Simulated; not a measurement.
# SiGe: interstitial Li

Aim: put interstitial Li into a supercell of SiGe (P6_3mc host), relax it, and see where its spin, its levels and any extra charge sit.

Program: an electronic-structure code. Level of theory: DFT PBE, scalar-relativistic, plane waves, PAW. These are calculated values, not measurements.

### 1 The starting structure

The structure is hexagonal, space group P6_3mc (No. 186). The conventional cell has a = 3.904 Å, b = 3.904 Å, c = 6.451 Å, α = 90.00°, β = 90.00°, γ = 120.00°. Around Si (site symmetry 3m) lie 4 Ge at 2.40 to 2.41 Å. Ge (site symmetry 3m) is surrounded by 4 Si at 2.40 to 2.41 Å.

Coordinates:

```xyz
48
Lattice="-5.8567 3.3814 6.4508 5.8567 -3.3814 6.4508 5.8567 10.1441 -6.4508" Properties=species:S:1:pos:R:3 pbc="T T T"
Si   -1.9522    1.1271    5.6419
Si    3.9045   -2.2542    5.6419
Si   -3.9044    4.5085    5.6419
Si    1.9522    1.1271    5.6419
Si    5.8567    1.1271    5.6419
Si    0.0000    4.5085    5.6419
Si    3.9045    4.5085    5.6419
Si    3.9045    4.5085   -0.8089
Si    1.9522    7.8898    5.6419
Si    1.9522    7.8898   -0.8089
Si    5.8567    7.8898   -0.8089
Si    5.8567    7.8898    5.6419
Si    1.9522   -1.1271    2.4165
Si    1.9522   -1.1271    8.8673
Si    0.0000    2.2542    2.4165
Si    0.0000    2.2542    8.8673
Si   -1.9522    5.6356    2.4165
Si    3.9044    2.2542    2.4165
Si    7.8089    2.2542    2.4165
Si    1.9522    5.6356    2.4165
Si    5.8567    5.6356    2.4165
Si    0.0000    9.0169    2.4165
Si    3.9044    9.0169    2.4165
Si    3.9044    9.0169   -4.0343
Ge   -1.9522    1.1271    3.2279
Ge   -1.9522    1.1271    9.6787
Ge    1.9522    1.1271    9.6787
Ge    1.9522    1.1271    3.2279
Ge    5.8567    1.1271    3.2279
Ge    0.0000    4.5085    3.2279
Ge    3.9044    4.5085    3.2279
Ge   -1.9522    7.8898    3.2279
Ge    1.9522    7.8898    3.2279
Ge    7.8089    4.5085    3.2279
Ge    5.8567    7.8898   -3.2229
Ge    5.8567    7.8898    3.2279
Ge   -3.9044    2.2542    6.4533
Ge    1.9522   -1.1271    6.4533
Ge    0.0000    2.2542    0.0025
Ge    0.0000    2.2542    6.4533
Ge    3.9045    2.2542    6.4533
Ge    3.9045    2.2542    0.0025
Ge    1.9522    5.6356    6.4533
Ge    1.9522    5.6356    0.0025
Ge    5.8567    5.6356    0.0025
Ge    0.0000    9.0169    0.0025
Ge    3.9045    9.0169    0.0025
Ge    9.7611    5.6356    0.0025
```

The runs take a perfect supercell of 48 atoms; the defect goes to fractional position (0.833, 0.667, 0.833).

### 2 The perfect supercell

File input.yaml:

```yaml
crystal:
  lattice:
    - [-5.856677, 3.381354, 6.450783]
    - [5.856677, -3.381354, 6.450783]
    - [5.856677, 10.144062, -6.450783]
  atoms:
    - { symbol: Si, position: [0.60397, 0.270637, 0.0] }
    - { symbol: Si, position: [0.10397, 0.770637, 0.0] }
    - { symbol: Si, position: [0.937303, 0.10397, 0.166667] }
    - { symbol: Si, position: [0.437303, 0.60397, 0.166667] }
    - { symbol: Si, position: [0.270637, 0.937304, 0.333333] }
    - { symbol: Si, position: [0.770637, 0.437304, 0.333333] }
    - { symbol: Si, position: [0.60397, 0.770637, 0.5] }
    - { symbol: Si, position: [0.10397, 0.270637, 0.5] }
    - { symbol: Si, position: [0.937303, 0.60397, 0.666667] }
    - { symbol: Si, position: [0.437303, 0.10397, 0.666667] }
    - { symbol: Si, position: [0.270637, 0.437304, 0.833333] }
    - { symbol: Si, position: [0.770637, 0.937304, 0.833333] }
    - { symbol: Si, position: [0.020637, 0.35397, 0.0] }
    - { symbol: Si, position: [0.520637, 0.85397, 0.0] }
    - { symbol: Si, position: [0.35397, 0.187303, 0.166667] }
    - { symbol: Si, position: [0.85397, 0.687303, 0.166667] }
    - { symbol: Si, position: [0.687304, 0.020637, 0.333333] }
    - { symbol: Si, position: [0.187304, 0.520637, 0.333333] }
    - { symbol: Si, position: [0.020637, 0.85397, 0.5] }
    - { symbol: Si, position: [0.520637, 0.35397, 0.5] }
    - { symbol: Si, position: [0.35397, 0.687303, 0.666667] }
    - { symbol: Si, position: [0.85397, 0.187303, 0.666667] }
    - { symbol: Si, position: [0.687304, 0.520637, 0.833333] }
    - { symbol: Si, position: [0.187304, 0.020637, 0.833333] }
    - { symbol: Ge, position: [0.416863, 0.083529, 0.0] }
    - { symbol: Ge, position: [0.916863, 0.583529, 0.0] }
    - { symbol: Ge, position: [0.750196, 0.916862, 0.166667] }
    - { symbol: Ge, position: [0.250196, 0.416862, 0.166667] }
    - { symbol: Ge, position: [0.08353, 0.750196, 0.333333] }
    - { symbol: Ge, position: [0.58353, 0.250196, 0.333333] }
    - { symbol: Ge, position: [0.416863, 0.583529, 0.5] }
    - { symbol: Ge, position: [0.916863, 0.083529, 0.5] }
    - { symbol: Ge, position: [0.750196, 0.416862, 0.666667] }
    - { symbol: Ge, position: [0.250196, 0.916862, 0.666667] }
    - { symbol: Ge, position: [0.08353, 0.250196, 0.833333] }
    - { symbol: Ge, position: [0.58353, 0.750196, 0.833333] }
    - { symbol: Ge, position: [0.833529, 0.166863, 0.0] }
    - { symbol: Ge, position: [0.333529, 0.666863, 0.0] }
    - { symbol: Ge, position: [0.166862, 0.000196, 0.166667] }
    - { symbol: Ge, position: [0.666862, 0.500196, 0.166667] }
    - { symbol: Ge, position: [0.500196, 0.83353, 0.333333] }
    - { symbol: Ge, position: [0.000196, 0.33353, 0.333333] }
    - { symbol: Ge, position: [0.833529, 0.666863, 0.5] }
    - { symbol: Ge, position: [0.333529, 0.166863, 0.5] }
    - { symbol: Ge, position: [0.166862, 0.500196, 0.666667] }
    - { symbol: Ge, position: [0.666862, 0.000196, 0.666667] }
    - { symbol: Ge, position: [0.500196, 0.33353, 0.833333] }
    - { symbol: Ge, position: [0.000196, 0.83353, 0.833333] }
basis:
  ecutwfc: 420
  fft_grid_basis: typed
kpoints:
  mp_grid: { grid: [2, 2, 2] }
hamiltonian:
  xc: pbe
  pseudopotentials: { kind: paw }
scf:
  occupations: { method: gaussian, width: 0.05 }
output:
  forces: true
  stress: false
  eigenvalues: true
  bader: false
  write_density: true
  volumetric_format: npy
```

Command:

```bash
> dft run input.yaml --threads 8 --pin off --max-ram 16384MiB --backend cpu --events-out ev --progress --plain --runs-dir out
```

Log (excerpt; [...] marks lines left out):

```text
Warning: the atoms were moved onto the symmetric positions of the space group found under crystal.symmetry.tolerance 1.0e-5 (fractional; no operation is sought that the atoms, as they stand in a round, miss by more than twice it, and no atom is moved by as much as it), and the run uses [...]
Warning: RAYON_NUM_THREADS=8 ignored (pool sized by the plan → 8); use --threads N
[...]
Pseudopotentials: kind: paw
Pseudopotential: Si, paw, valence charge 4, recommended cutoff 420 eV (normal), Si.paw
Pseudopotential: Ge, paw, valence charge 14, recommended cutoff 420 eV (normal), Ge.paw
Functional definition: PBE
[...]
Crystal: 48 atoms, lattice volume = 1021.985 Å³
Basis set: ecut = 420 eV, 20009 PW (Γ), exchange–correlation on 128×128×180 points (8 copies of the dense FFT grid, shifted against one another)
[...]
SCF iter   1: F=—  HF=-118336.931006 eV  |F-HF|=—  |Δ(HF+E_count)|=         —  Δρ=1.09e-3  dr2=1.43e-2  ethr=1.77e-3  ⟨swp⟩=6.0  Hψ=5080  notcnv=0  defer=12
[...]
SCF iter   7: F=-118336.918298 eV  HF=-118336.918298 eV  |F-HF|=2.60e-8  |Δ(HF+E_count)|=   5.96e-8  Δρ=1.70e-6  dr2=2.73e-8  ethr=2.31e-11  ⟨swp⟩=9.6  Hψ=4967  notcnv=0
[...]
SCF converged after 7 iterations
Free energy (F): -118336.918298 eV
[...]
E sigma→0 (E₀):  -118336.918298 eV
Fermi energy:    7.924013 eV
[...]
--- Forces (eV/Å), atoms counted from 1 ---
  atom   1  Si    -0.00893278     0.00515734    -0.01912752
  atom   2  Si    -0.00893278     0.00515734    -0.01912752
  atom   3  Si    -0.00893278     0.00515734    -0.01912752
  atom   4  Si    -0.00893278     0.00515734    -0.01912752
  atom   5  Si    -0.00893278     0.00515734    -0.01912752
  atom   6  Si    -0.00893278     0.00515734    -0.01912752
  atom   7  Si    -0.00893278     0.00515734    -0.01912752
  atom   8  Si    -0.00893278     0.00515734    -0.01912752
[...]
--- Band table (eV; the first three rows and the last of 5) ---
[...]
```

It took 13 s on 8 threads of Arm Neoverse V2, shared host; peak memory 6 GiB.

### 3 Relaxing the defect cell

Atoms within 3.2 Å of the site are nudged at random by about 0.03 Å, and the nearest get small starting moments, so that symmetry and spin can break.

input.yaml: that of step 2 with these lines changed.

```diff
@@ -7,3 +7,3 @@
     - { symbol: Si, position: [0.60397, 0.270637, 0.0] }
-    - { symbol: Si, position: [0.10397, 0.770637, 0.0] }
+    - { symbol: Si, position: [0.105062186, 0.7695716803, 0.0032469295] }
     - { symbol: Si, position: [0.937303, 0.10397, 0.166667] }
@@ -14,6 +14,6 @@
     - { symbol: Si, position: [0.10397, 0.270637, 0.5] }
-    - { symbol: Si, position: [0.937303, 0.60397, 0.666667] }
+    - { symbol: Si, position: [0.9336790385, 0.6000749325, 0.6678418014] }
     - { symbol: Si, position: [0.437303, 0.10397, 0.666667] }
     - { symbol: Si, position: [0.270637, 0.437304, 0.833333] }
-    - { symbol: Si, position: [0.770637, 0.937304, 0.833333] }
+    - { symbol: Si, position: [0.7676786558, 0.9353866846, 0.8327325804] }
     - { symbol: Si, position: [0.020637, 0.35397, 0.0] }
@@ -28,6 +28,6 @@
     - { symbol: Si, position: [0.85397, 0.187303, 0.666667] }
-    - { symbol: Si, position: [0.687304, 0.520637, 0.833333] }
+    - { symbol: Si, position: [0.6934536935, 0.5246037655, 0.8372621359], spin: 0.5 }
     - { symbol: Si, position: [0.187304, 0.020637, 0.833333] }
     - { symbol: Ge, position: [0.416863, 0.083529, 0.0] }
-    - { symbol: Ge, position: [0.916863, 0.583529, 0.0] }
+    - { symbol: Ge, position: [0.9214858379, 0.5920132814, 0.0015292178], spin: 0.5 }
     - { symbol: Ge, position: [0.750196, 0.916862, 0.166667] }
@@ -38,6 +38,6 @@
     - { symbol: Ge, position: [0.916863, 0.083529, 0.5] }
-    - { symbol: Ge, position: [0.750196, 0.416862, 0.666667] }
+    - { symbol: Ge, position: [0.7516493547, 0.4134786501, 0.6687343105], spin: 0.5 }
     - { symbol: Ge, position: [0.250196, 0.916862, 0.666667] }
     - { symbol: Ge, position: [0.08353, 0.250196, 0.833333] }
-    - { symbol: Ge, position: [0.58353, 0.750196, 0.833333] }
+    - { symbol: Ge, position: [0.583106122, 0.7500251278, 0.8346375717], spin: 0.5 }
     - { symbol: Ge, position: [0.833529, 0.166863, 0.0] }
@@ -53,3 +53,6 @@
     - { symbol: Ge, position: [0.500196, 0.33353, 0.833333] }
-    - { symbol: Ge, position: [0.000196, 0.83353, 0.833333] }
+    - { symbol: Ge, position: [0.0056753673, 0.8324648582, 0.8326465392], spin: 0.5 }
+    - { symbol: Li, position: [0.840361674, 0.67451601, 0.837346086], spin: 0.5 }
+magnetization:
+  spin_polarized: true
 basis:
@@ -67,5 +70,10 @@
   stress: false
-  eigenvalues: true
+  eigenvalues: false
   bader: false
-  write_density: true
+  write_density: false
   volumetric_format: npy
+  populations: true
+relax:
+  adjacent_minimum: "off"
+  max_steps: 30
+  f_tol: 0.05
```

Command:

```bash
> dft run input.yaml --threads 8 --pin off --max-ram 16384MiB --backend cpu --events-out ev --progress --plain --runs-dir out
```

Log:

```text
settings of this run that can trade accuracy for cost: output.eigenvalues: false. Do not mix this run's numbers with those of runs without the same settings; the input reference describes each key
Warning: RAYON_NUM_THREADS=8 ignored (pool sized by the plan → 8); use --threads N
Engine: dft, aarch64-unknown-linux-gnu
[... 3 set-up lines as earlier in the session ...]
Pseudopotential: Li, paw, valence charge 3, recommended cutoff 420 eV (normal), Li.paw
[... 1 set-up line as earlier in the session ...]
  parameter kappa = 0.804
  parameter beta = 0.06672455060314922
  exchange = pbe_x(kappa = kappa, mu = beta*pi^2/3)
  correlation = pbe_c(beta = beta)
Crystal: 49 atoms, lattice volume = 1021.985 Å³
Basis set: ecut = 420 eV, 20009 PW (Γ), exchange–correlation on 128×128×180 points (8 copies of the dense FFT grid, shifted against one another)
Bands: 268, of which v1, the nominal top of the filled ones, is band 218 counted from 1 (217 counted from 0)
Symmetry: 1 space group operations
Space group: P1 (ITA 1), of the structure as read, at distance tolerance 1.0e-4 Å
Magnetic group: BNS 1.1 (UNI 1), of the structure as read, at distance tolerance 1.0e-4 Å
k-points: 8
Non-local potential: Si, projectors of the file, l = 0: 2, l = 1: 2, l = 2: 2
Non-local potential: Ge, projectors of the file, l = 0: 2, l = 1: 2, l = 2: 3, l = 3: 1
Non-local potential: Li, projectors of the file, l = 0: 3, l = 1: 2, l = 2: 1
PAW form: soft (Blöchl's): semilocal exchange-correlation on the pseudo side does not see the compensation charge
PAW one-centre angular grid: Si, 110 points (default); XC on 64 Gauss nodes
PAW one-centre angular grid: Ge, 590 points (default); XC on 64 Gauss nodes
PAW one-centre angular grid: Li, 110 points (default); XC on 64 Gauss nodes
Initial density: superposition of atomic densities (chi_scale 0.1, normalization cell, long waves kept (reshape's long-wave potential 0.10 eV rms))
Starting moments: Σ|m| = 3 μB on 6 of 49 sites
Initial wavefunctions: pseudopotential atomic-orbital guess
Functional: x = pbe(κ = 0.804, μ = 0.2195149727645171), c = pbe(β = 0.06672455060314922)
SCF iter   1: F=—  HF=-118543.171029 eV  |F-HF|=—  |Δ(HF+E_count)|=         —  Δρ=2.67e-2 (↑2.52e-2 ↓2.67e-2)  dr2=2.12e1  dr2_m=2.45e0  M=0.225 μB ∫|m|=0.372 μB  β_m=0.30  ethr=3.10e-3  ⟨swp⟩=6.0  Hψ=16209  notcnv=0  defer=70
preconditioner: auto → Kerker (q_TF=auto, 2.366 Å⁻¹)  [metal: Δε(μ)=0.023 eV  Ē_g=8.194 eV  σ=0.050 eV  W_gap=0.26  n_scr=220 (ndim 8)  ℏωp=16.1 eV  f_vac=0.000  D(μ)=8.16/eV (n_scr^D=32)]
spin=Collinear: Kerker preconditioning applied to the charge; magnetization (m = ρ↑ − ρ↓) channel mixes plain (no charge-response kernel on spin).
SCF iter   2: F=—  HF=-118541.973327 eV  |F-HF|=—  |Δ(HF+E_count)|=    1.20e0  Δρ=2.03e-2 (↑1.89e-2 ↓2.03e-2)  dr2=1.39e1  dr2_m=1.22e0  M=0.168 μB ∫|m|=0.292 μB  β_m=0.30  ethr=3.10e-3  ⟨swp⟩=1.4  Hψ=4954  notcnv=0  defer=155
SCF iter   3: F=—  HF=-118539.479367 eV  |F-HF|=—  |Δ(HF+E_count)|=    2.49e0  Δρ=9.20e-3 (↑8.32e-3 ↓9.20e-3)  dr2=8.27e-1  dr2_m=6.06e-1  M=0.077 μB ∫|m|=0.203 μB  β_m=0.30  ethr=3.10e-3  ⟨swp⟩=3.4  Hψ=5061  notcnv=0  defer=155
SCF iter   4: F=—  HF=-118539.487937 eV  |F-HF|=—  |Δ(HF+E_count)|=   8.57e-3  Δρ=6.35e-3 (↑6.05e-3 ↓6.35e-3)  dr2=4.41e-1  dr2_m=3.01e-1  M=0.056 μB ∫|m|=0.159 μB  β_m=0.30  ethr=1.90e-4  ⟨swp⟩=3.4  Hψ=8157  notcnv=0  defer=694
SCF iter   5: F=—  HF=-118539.591931 eV  |F-HF|=—  |Δ(HF+E_count)|=   1.04e-1  Δρ=4.20e-3 (↑4.20e-3 ↓4.10e-3)  dr2=9.45e-2  dr2_m=1.50e-1  M=0.039 μB ∫|m|=0.122 μB  β_m=0.30  ethr=1.01e-4  ⟨swp⟩=2.0  Hψ=7188  notcnv=0  defer=694
SCF iter   6: F=—  HF=-118539.627821 eV  |F-HF|=—  |Δ(HF+E_count)|=   3.59e-2  Δρ=2.88e-3 (↑2.88e-3 ↓2.88e-3)  dr2=2.27e-2  dr2_m=7.46e-2  M=0.027 μB ∫|m|=0.095 μB  β_m=0.30  ethr=2.17e-5  ⟨swp⟩=2.0  Hψ=7122  notcnv=0  defer=694
[... 117 lines left out ...]
    - { symbol: Si, position: [0.3540516782095797, 0.6858993175818349, 0.6655749019591295] }
    - { symbol: Si, position: [0.8542972213823654, 0.18608743127968727, 0.6661051848433797] }
    - { symbol: Si, position: [0.6685238126809617, 0.5017096434816785, 0.8336661184225707] }
    - { symbol: Si, position: [0.20359621364342695, 0.035990439614048075, 0.833665093104443] }
    - { symbol: Ge, position: [0.42133375480865726, 0.084856249966586, 0.004720520176221862] }
    - { symbol: Ge, position: [0.9131370264686265, 0.5801913518874698, -6.386943718199312e-5] }
    - { symbol: Ge, position: [0.7508556534909806, 0.9181537983711234, 0.16801248561378604] }
    - { symbol: Ge, position: [0.25104561316964236, 0.416947967066868, 0.16762896306347713] }
    - { symbol: Ge, position: [0.08430285193031944, 0.7502303909408999, 0.33421771009097917] }
    - { symbol: Ge, position: [0.5837693233227075, 0.2496343761494472, 0.3331104923370292] }
    - { symbol: Ge, position: [0.41645103545911777, 0.5835039417962326, 0.4992811349061253] }
    - { symbol: Ge, position: [0.9170214719103649, 0.08272613886807026, 0.4997174815670741] }
    - { symbol: Ge, position: [0.7468510963645895, 0.4137235056037854, 0.667409413415088] }
    - { symbol: Ge, position: [0.25024386792448916, 0.9135411416586494, 0.6626387847206262] }
    - { symbol: Ge, position: [0.08120735066775123, 0.2542702373763117, 0.8336576426048562] }
    - { symbol: Ge, position: [0.5807708172079916, 0.7462312460954925, 0.8336669117126976] }
    - { symbol: Ge, position: [0.8348724808986393, 0.1668493611308604, 0.001441700603494328] }
    - { symbol: Ge, position: [0.3347773769705812, 0.6669386656478601, 0.0013420348690235534] }
    - { symbol: Ge, position: [0.16552332023295047, -0.00013233331462368745, 0.16803535289690774] }
    - { symbol: Ge, position: [0.6685318978275886, 0.5029734135034456, 0.16813997256797625] }
    - { symbol: Ge, position: [0.49996198426971017, 0.8337523495922998, 0.3334130931770417] }
    - { symbol: Ge, position: [0.00025070168195424826, 0.33400153823317924, 0.33394202404332884] }
    - { symbol: Ge, position: [0.8310176273083232, 0.6653438667516054, 0.49927210381997805] }
    - { symbol: Ge, position: [0.333925506014437, 0.16833325993575524, 0.4992449757506829] }
    - { symbol: Ge, position: [0.16697963443785072, 0.49905082198519335, 0.6659443749014704] }
    - { symbol: Ge, position: [0.666881042430814, -0.0011147833403625713, 0.6657973877215642] }
    - { symbol: Ge, position: [0.4849866262030668, 0.31739171604240674, 0.8336856668589397] }
    - { symbol: Ge, position: [0.019568111723093484, 0.8528195391705046, 0.8335877131298928] }
    - { symbol: Li, position: [0.8447216023098321, 0.6762274400917405, 0.8336489200052803] }
--- Löwdin populations: 49 sites ---
  site symbol       q [e]    m [muB]
     0     Si      3.8880    -0.0000
     1     Si      3.9629     0.0000
     2     Si      3.8902    -0.0000
     3     Si      3.8909     0.0000
     4     Si      3.8903     0.0000
     5     Si      3.8903    -0.0000
     6     Si      3.8902    -0.0000
     7     Si      3.8909     0.0000
     8     Si      3.9630     0.0000
     9     Si      3.8880     0.0000
    10     Si      3.8882     0.0000
    11     Si      3.9618    -0.0000
    12     Si      3.8871     0.0000
    13     Si      3.8877     0.0000
    14     Si      3.8885     0.0000
    15     Si      3.8897     0.0000
    16     Si      3.8908    -0.0000
    17     Si      3.8908     0.0000
    18     Si      3.8886     0.0000
    19     Si      3.8898     0.0000
    20     Si      3.8878     0.0000
    21     Si      3.8871    -0.0000
    22     Si      3.9953    -0.0000
    23     Si      3.8798    -0.0000
    24     Ge     14.0535    -0.0000
    25     Ge     14.1128    -0.0000
    26     Ge     14.0546    -0.0000
    27     Ge     14.0553    -0.0000
    28     Ge     14.0544    -0.0000
    29     Ge     14.0544    -0.0000
    30     Ge     14.0545    -0.0000
    31     Ge     14.0552     0.0000
    32     Ge     14.1125    -0.0000
    33     Ge     14.0535     0.0000
    34     Ge     14.0539     0.0000
    35     Ge     14.1121    -0.0000
    36     Ge     14.0513     0.0000
    37     Ge     14.0508    -0.0000
    38     Ge     14.0533    -0.0000
    39     Ge     14.0529    -0.0000
    40     Ge     14.0552    -0.0000
    41     Ge     14.0552    -0.0000
    42     Ge     14.0533    -0.0000
    43     Ge     14.0529    -0.0000
    44     Ge     14.0507    -0.0000
    45     Ge     14.0512     0.0000
    46     Ge     14.0489     0.0000
    47     Ge     14.1378    -0.0000
    48     Li      2.2592     0.0000
  spilling = 0.003547 (of n_electrons = 435.000000)
settings of this run that can trade accuracy for cost: output.eigenvalues: false. Do not mix this run's numbers with those of runs without the same settings; the input reference describes each key
```

Wall time 4.2 min (8 threads of Arm Neoverse V2, shared host); peak memory 10 GiB.

```csv
step,energy from step 1 (eV),largest force component (eV/Å)
1,0.000,4.738
2,-0.753,2.194
3,-1.012,0.181
4,-1.026,0.072
5,-1.027,0.005
```

(Part 1 of 3 ends here.)
